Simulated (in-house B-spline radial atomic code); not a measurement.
# Ds³⁶⁺: excited configurations

Aim: the energies of several excited configurations of Ds³⁶⁺ above a reference configuration, each from its own self-consistent run.

Program: in-house B-spline radial atomic code version 1. Level of theory: Dirac-Hartree-Fock, average of configuration, Fermi nucleus, basis-set limit. These are calculated values, not measurements, unless marked.

## Step 1: The system

| Quantity | Value |
| --- | --- |
| element | darmstadtium (Z = 110) |
| charge | +36 |
| electrons | 74 |
| configuration | [Xe] 4f14 5d6 |
| Hamiltonian | Dirac-Coulomb |
| nucleus | Fermi, rms radius 6.052 fm |

The outer shells:

[Xe] 4f14 5d6
```
[Xe] core
4f [↑↓][↑↓][↑↓][↑↓][↑↓][↑↓][↑↓]
5d [↑↓][↑ ][↑ ][↑ ][↑ ]
```

The boxes draw the filling by Hund's rule, which heavy ions in jj coupling don't follow; these runs average over all states of the configuration.

Settings of the run:

```ini
Z = 110
electrons = 74.0
configuration = [Xe] 4f14 5d6
hamiltonian = dirac
method = hf
spin_polarised = False
nucleus = fermi
rms_radius = 6.0522139476378785
mass_number = 282
atomic_mass = 282.166174
speed_of_light = 137.035999084
```

From the earlier run of the reference: total energy -44437.547408 hartree. Levels, eight at most:

| orbital | occupation | energy (eV) | <r> (bohr) |
| --- | --- | --- | --- |
| 4d5/2 | 6 | -2576.43 | 0.2739 |
| 4f5/2 | 6 | -2088.73 | 0.2524 |
| 4f7/2 | 8 | -2055.17 | 0.2574 |
| 5s1/2 | 2 | -1791.19 | 0.4538 |
| 5p1/2 | 2 | -1676.43 | 0.4585 |
| 5p3/2 | 4 | -1456.26 | 0.5216 |
| 5d3/2 | 2.4 | -1286.93 | 0.5351 |
| 5d5/2 | 3.6 | -1251.39 | 0.5518 |

## Step 2: Run with [Xe] 4f13 5d6 7d1

The settings differ from step 1 so:

```diff
@@ -2,3 +2,3 @@
 electrons = 74.0
-configuration = [Xe] 4f14 5d6
+configuration = [Xe] 4f13 5d6 7d1
 hamiltonian = dirac
```

The program writes no log. Results of the run, from its result record (rounded, main fields):

```text
{
  "status": "converged",
  "iterations": 9,
  "energy [hartree]": {"total": -44381.2245129, "kinetic": 62263.6576782, "nuclear": -118515.416399, "coulomb": 12466.5210775, "exact_exchange": -595.986869629},
  "breit [hartree]": {"gaunt": 82.21192, "retardation": -8.350036, "frequency_dependence": -2.360827},
  "qed [hartree]": {"self_energy": 78.64108, "uehling": -27.07577, "wichmann_kroll": 1.693535},
  "recoil [hartree]": 0.04313511,
  "total_with_corrections [hartree]": -44256.4214743,
  "orbitals [hartree, bohr; first row names the columns]": [
    ["name", "occ", "eps", "<r>"],
    ["1s1/2", 2.0, -6778.9036, 0.010168],
    ["2s1/2", 2.0, -1409.5024, 0.041708],
    ["2p1/2", 2.0, -1370.6522, 0.032588],
    ["2p3/2", 4.0, -1010.8822, 0.04558],
    ["3s1/2", 2.0, -412.35002, 0.11012],
    ["3p1/2", 2.0, -393.9861, 0.10208],
    ["3p3/2", 4.0, -306.52691, 0.12502],
    ["3d3/2", 4.0, -278.39036, 0.1068],
    ["3d5/2", 6.0, -263.17941, 0.1131],
    ["4s1/2", 2.0, -148.93874, 0.23502],
    ["4p1/2", 2.0, -140.06167, 0.23067],
    ["4p3/2", 4.0, -114.58471, 0.2706],
    ["4d3/2", 4.0, -100.83184, 0.26189],
    ["4d5/2", 6.0, -96.563056, 0.2726],
    ["5s1/2", 2.0, -67.104808, 0.45063],
    ["5p1/2", 2.0, -62.871287, 0.45492],
    ["5p3/2", 4.0, -54.609162, 0.51701],
    ["4f5/2", 5.5714, -78.823713, 0.25062],
    ["4f7/2", 7.4286, -77.572893, 0.25553],
    ["5d3/2", 2.4, -48.358751, 0.52924],
    ["5d5/2", 3.6, -47.016213, 0.54566],
    ["7d3/2", 0.4, -19.65366, 1.349],
    ["7d5/2", 0.6, -19.326434, 1.3728]
  ],
  "sum_r [bohr^k]": {"-1": 1078.152, "1": 18.84995, "2": 8.800066},
  "energy_minus_base [hartree]": 56.3228948,
  "energy_minus_base_with_corrections [hartree]": 56.3161837
}
```

Run time: 1.2 s. Hardware: 1 thread, shared host.

energy_minus_base is the energy less that of the reference run.

## Step 3: Configuration [Kr] 4d10 4f14 5s2 5p5 5d6 6g1

The settings differ from step 2 so:

```diff
@@ -2,3 +2,3 @@
 electrons = 74.0
-configuration = [Xe] 4f13 5d6 7d1
+configuration = [Kr] 4d10 4f14 5s2 5p5 5d6 6g1
 hamiltonian = dirac
```

From the record:

```text
{
  "status": "converged",
  "iterations": 9,
  "energy [hartree]": {"total": -44402.3977658, "kinetic": 62266.164103, "nuclear": -118623.306287, "coulomb": 12553.3275999, "exact_exchange": -598.583181775},
  "breit [hartree]": {"gaunt": 82.12446, "retardation": -8.335562, "frequency_dependence": -2.35361},
  "qed [hartree]": {"self_energy": 78.60818, "uehling": -27.06914, "wichmann_kroll": 1.693046},
  "recoil [hartree]": 0.04313634,
  "total_with_corrections [hartree]": -44277.68725,
  "orbitals [hartree, bohr; first row names the columns]": [
    ["name", "occ", "eps", "<r>"],
    ["1s1/2", 2.0, -6777.8259, 0.010168],
    ["2s1/2", 2.0, -1408.1783, 0.041705],
    ["2p1/2", 2.0, -1369.3781, 0.032585],
    ["2p3/2", 4.0, -1009.5265, 0.045575],
    ["3s1/2", 2.0, -410.80687, 0.11012],
    ["3p1/2", 2.0, -392.45404, 0.10208],
    ["3p3/2", 4.0, -304.9954, 0.12505],
    ["3d3/2", 4.0, -276.88312, 0.10682],
    ["3d5/2", 6.0, -261.66595, 0.11313],
    ["4s1/2", 2.0, -147.67474, 0.23549],
    ["4p1/2", 2.0, -138.7921, 0.23135],
    ["4p3/2", 4.0, -113.46416, 0.27171],
    ["4d3/2", 4.0, -99.725062, 0.26278],
    ["4d5/2", 6.0, -95.492888, 0.27362],
    ["4f5/2", 6.0, -77.591949, 0.25206],
    ["4f7/2", 8.0, -76.356103, 0.25706],
    ["5s1/2", 2.0, -66.332437, 0.45252],
    ["5p1/2", 1.6667, -62.21941, 0.45698],
    ["5p3/2", 3.3333, -54.0808, 0.51934],
    ["5d3/2", 2.4, -47.801769, 0.53289],
    ["5d5/2", 3.6, -46.47747, 0.5493],
    ["6g7/2", 0.44444, -21.045956, 1.0324],
    ["6g9/2", 0.55556, -21.011204, 1.0349]
  ],
  "sum_r [bohr^k]": {"-1": 1079.133, "1": 18.35211, "2": 7.805489},
  "energy_minus_base [hartree]": 35.1496419,
  "energy_minus_base_with_corrections [hartree]": 35.050408
}
```

Wall time 1.6 s (1 thread, shared host).

## Step 4: [Kr] 4d9 4f14 5s2 5p6 5d6 6f1

The settings differ from step 3 so:

```diff
@@ -2,3 +2,3 @@
 electrons = 74.0
-configuration = [Kr] 4d10 4f14 5s2 5p5 5d6 6g1
+configuration = [Kr] 4d9 4f14 5s2 5p6 5d6 6f1
 hamiltonian = dirac
```

From the record:

```text
{
  "status": "converged",
  "iterations": 9,
  "energy [hartree]": {"total": -44365.9985347, "kinetic": 62242.5778912, "nuclear": -118502.693221, "coulomb": 12489.0989859, "exact_exchange": -594.982190646},
  "breit [hartree]": {"gaunt": 82.09768, "retardation": -8.332158, "frequency_dependence": -2.359204},
  "qed [hartree]": {"self_energy": 78.63582, "uehling": -27.07678, "wichmann_kroll": 1.693596},
  "recoil [hartree]": 0.04313048,
  "total_with_corrections [hartree]": -44241.2964498,
  "orbitals [hartree, bohr; first row names the columns]": [
    ["name", "occ", "eps", "<r>"],
    ["1s1/2", 2.0, -6779.0268, 0.010168],
    ["2s1/2", 2.0, -1409.4838, 0.041704],
    ["2p1/2", 2.0, -1370.6803, 0.032584],
    ["2p3/2", 4.0, -1010.8269, 0.045571],
    ["3s1/2", 2.0, -411.95075, 0.1101],
    ["3p1/2", 2.0, -393.61936, 0.10205],
    ["3p3/2", 4.0, -306.11335, 0.12499],
    ["3d3/2", 4.0, -278.01962, 0.10688],
    ["3d5/2", 6.0, -262.78881, 0.1132],
    ["4s1/2", 2.0, -148.4814, 0.2351],
    ["4p1/2", 2.0, -139.57585, 0.23074],
    ["4p3/2", 4.0, -114.13521, 0.27077],
    ["4d3/2", 3.6, -100.51067, 0.26175],
    ["4d5/2", 5.4, -96.252738, 0.27243],
    ["4f5/2", 6.0, -78.361628, 0.25092],
    ["4f7/2", 8.0, -77.115802, 0.25584],
    ["5s1/2", 2.0, -66.815767, 0.45097],
    ["5p1/2", 2.0, -62.584348, 0.45531],
    ["5p3/2", 4.0, -54.339163, 0.51747],
    ["5d3/2", 2.4, -48.085796, 0.53016],
    ["5d5/2", 3.6, -46.746234, 0.54667],
    ["6f5/2", 0.42857, -24.679727, 0.97667],
    ["6f7/2", 0.57143, -24.511181, 0.98428]
  ],
  "sum_r [bohr^k]": {"-1": 1078.037, "1": 18.46652, "2": 7.813186},
  "energy_minus_base [hartree]": 71.548873,
  "energy_minus_base_with_corrections [hartree]": 71.4412082
}
```

Run time: 1.2 s. Hardware: 1 thread, shared host.

## Step 5: [Xe] 4f13 5d6 8g1

The settings differ from step 4 so:

```diff
@@ -2,3 +2,3 @@
 electrons = 74.0
-configuration = [Kr] 4d9 4f14 5s2 5p6 5d6 6f1
+configuration = [Xe] 4f13 5d6 8g1
 hamiltonian = dirac
```

From the record:

```text
{
  "status": "converged",
  "iterations": 9,
  "energy [hartree]": {"total": -44373.3651652, "kinetic": 62255.4857582, "nuclear": -118479.499933, "coulomb": 12446.5365802, "exact_exchange": -595.887570578},
  "breit [hartree]": {"gaunt": 82.20038, "retardation": -8.348077, "frequency_dependence": -2.360812},
  "qed [hartree]": {"self_energy": 78.64133, "uehling": -27.076, "wichmann_kroll": 1.69355},
  "recoil [hartree]": 0.04312845,
  "total_with_corrections [hartree]": -44248.5716736,
  "orbitals [hartree, bohr; first row names the columns]": [
    ["name", "occ", "eps", "<r>"],
    ["1s1/2", 2.0, -6779.2324, 0.010168],
    ["2s1/2", 2.0, -1409.8244, 0.041708],
    ["2p1/2", 2.0, -1370.9768, 0.032588],
    ["2p3/2", 4.0, -1011.202, 0.045579],
    ["3s1/2", 2.0, -412.64235, 0.11012],
    ["3p1/2", 2.0, -394.28146, 0.10207],
    ["3p3/2", 4.0, -306.81397, 0.12501],
    ["3d3/2", 4.0, -278.68371, 0.10679],
    ["3d5/2", 6.0, -263.47035, 0.1131],
    ["4s1/2", 2.0, -149.20057, 0.23501],
    ["4p1/2", 2.0, -140.32412, 0.23065],
    ["4p3/2", 4.0, -114.8431, 0.27058],
    ["4d3/2", 4.0, -101.09078, 0.26186],
    ["4d5/2", 6.0, -96.820825, 0.27257],
    ["5s1/2", 2.0, -67.347577, 0.45057],
    ["5p1/2", 2.0, -63.113337, 0.45486],
    ["5p3/2", 4.0, -54.848306, 0.51689],
    ["4f5/2", 5.5714, -79.085852, 0.25058],
    ["4f7/2", 7.4286, -77.834351, 0.25549],
    ["5d3/2", 2.4, -48.596008, 0.52913],
    ["5d5/2", 3.6, -47.252354, 0.54553],
    ["8g7/2", 0.44444, -11.605921, 2.1118],
    ["8g9/2", 0.55556, -11.59062, 2.1152]
  ],
  "sum_r [bohr^k]": {"-1": 1077.826, "1": 19.59781, "2": 11.7932},
  "energy_minus_base [hartree]": 64.1822425,
  "energy_minus_base_with_corrections [hartree]": 64.1659844
}
```

It took 1.5 s on 1 thread, shared host.

## Step 6: Configuration [Xe] 4f13 5d6 7p1

The settings differ from step 5 so:

```diff
@@ -2,3 +2,3 @@
 electrons = 74.0
-configuration = [Xe] 4f13 5d6 8g1
+configuration = [Xe] 4f13 5d6 7p1
 hamiltonian = dirac
```

From the record:

```text
{
  "status": "converged",
  "iterations": 9,
  "energy [hartree]": {"total": -44383.6515496, "kinetic": 62268.650829, "nuclear": -118526.98687, "coulomb": 12470.7186669, "exact_exchange": -596.03417544},
  "breit [hartree]": {"gaunt": 82.22513, "retardation": -8.351729, "frequency_dependence": -2.362044},
  "qed [hartree]": {"self_energy": 78.64555, "uehling": -27.07672, "wichmann_kroll": 1.693611},
  "recoil [hartree]": 0.0431342,
  "total_with_corrections [hartree]": -44258.8346085,
  "orbitals [hartree, bohr; first row names the columns]": [
    ["name", "occ", "eps", "<r>"],
    ["1s1/2", 2.0, -6778.8141, 0.010168],
    ["2s1/2", 2.0, -1409.4414, 0.041708],
    ["2p1/2", 2.0, -1370.5876, 0.032588],
    ["2p3/2", 4.0, -1010.8234, 0.04558],
    ["3s1/2", 2.0, -412.2951, 0.11012],
    ["3p1/2", 2.0, -393.93206, 0.10207],
    ["3p3/2", 4.0, -306.47235, 0.12502],
    ["3d3/2", 4.0, -278.33422, 0.1068],
    ["3d5/2", 6.0, -263.12319, 0.1131],
    ["4s1/2", 2.0, -148.88408, 0.23502],
    ["4p1/2", 2.0, -140.00721, 0.23066],
    ["4p3/2", 4.0, -114.53077, 0.27059],
    ["4d3/2", 4.0, -100.77409, 0.2619],
    ["4d5/2", 6.0, -96.505341, 0.2726],
    ["5s1/2", 2.0, -67.052834, 0.45062],
    ["5p1/2", 2.0, -62.819164, 0.45491],
    ["5p3/2", 4.0, -54.558943, 0.51701],
    ["4f5/2", 5.5714, -78.766749, 0.25062],
    ["4f7/2", 7.4286, -77.515866, 0.25553],
    ["5d3/2", 2.4, -48.304346, 0.52937],
    ["5d5/2", 3.6, -46.961983, 0.54579],
    ["7p1/2", 0.33333, -23.080739, 1.1911],
    ["7p3/2", 0.66667, -21.286506, 1.2924]
  ],
  "sum_r [bohr^k]": {"-1": 1078.258, "1": 18.74612, "2": 8.489645},
  "energy_minus_base [hartree]": 53.8958581,
  "energy_minus_base_with_corrections [hartree]": 53.9030494
}
```

Wall time 1.2 s (1 thread, shared host).

## Step 7: Energies above the reference

| net move | configuration | energy above the reference (eV) | with Breit, QED, recoil (eV) | largest <r> (bohr) |
| --- | --- | --- | --- | --- |
| 5p → 6g | [Kr] 4d10 4f14 5s2 5p5 5d6 6g1 | 956.47 | 953.77 | 1.03 |
| 4f → 7p | [Xe] 4f13 5d6 7p1 | 1466.58 | 1466.78 | 1.29 |
| 4f → 7d | [Xe] 4f13 5d6 7d1 | 1532.62 | 1532.44 | 1.37 |
| 4f → 8g | [Xe] 4f13 5d6 8g1 | 1746.49 | 1746.05 | 2.12 |
| 4d → 6f | [Kr] 4d9 4f14 5s2 5p6 5d6 6f1 | 1946.94 | 1944.01 | 0.984 |

Quantum defects of the promoted electron, δ = n − ζ/√(−2ε) with ζ = 37 and ε its orbital energy in hartree:

| promotion | δ |
| --- | --- |
| 5p → 6g | 0.294 |
| 4f → 7p | 1.407 |
| 4f → 7d | 1.069 |
| 4f → 8g | 0.317 |
| 4d → 6f | 0.723 |

**Reading.** At the bottom stands 5p → 6g (956.47 eV), at the top 4d → 6f (1946.94 eV). 4 of them lie more than 2 % above the ionisation threshold that Koopmans' theorem gives (1251.39 eV), where such states can decay by emitting an electron. Two partly filled shells share a symmetry and can mix in the average, which may lower the energy, for: 4f → 7d; 4d → 6f. These are averages over configurations, without correlation, not spectroscopic levels.
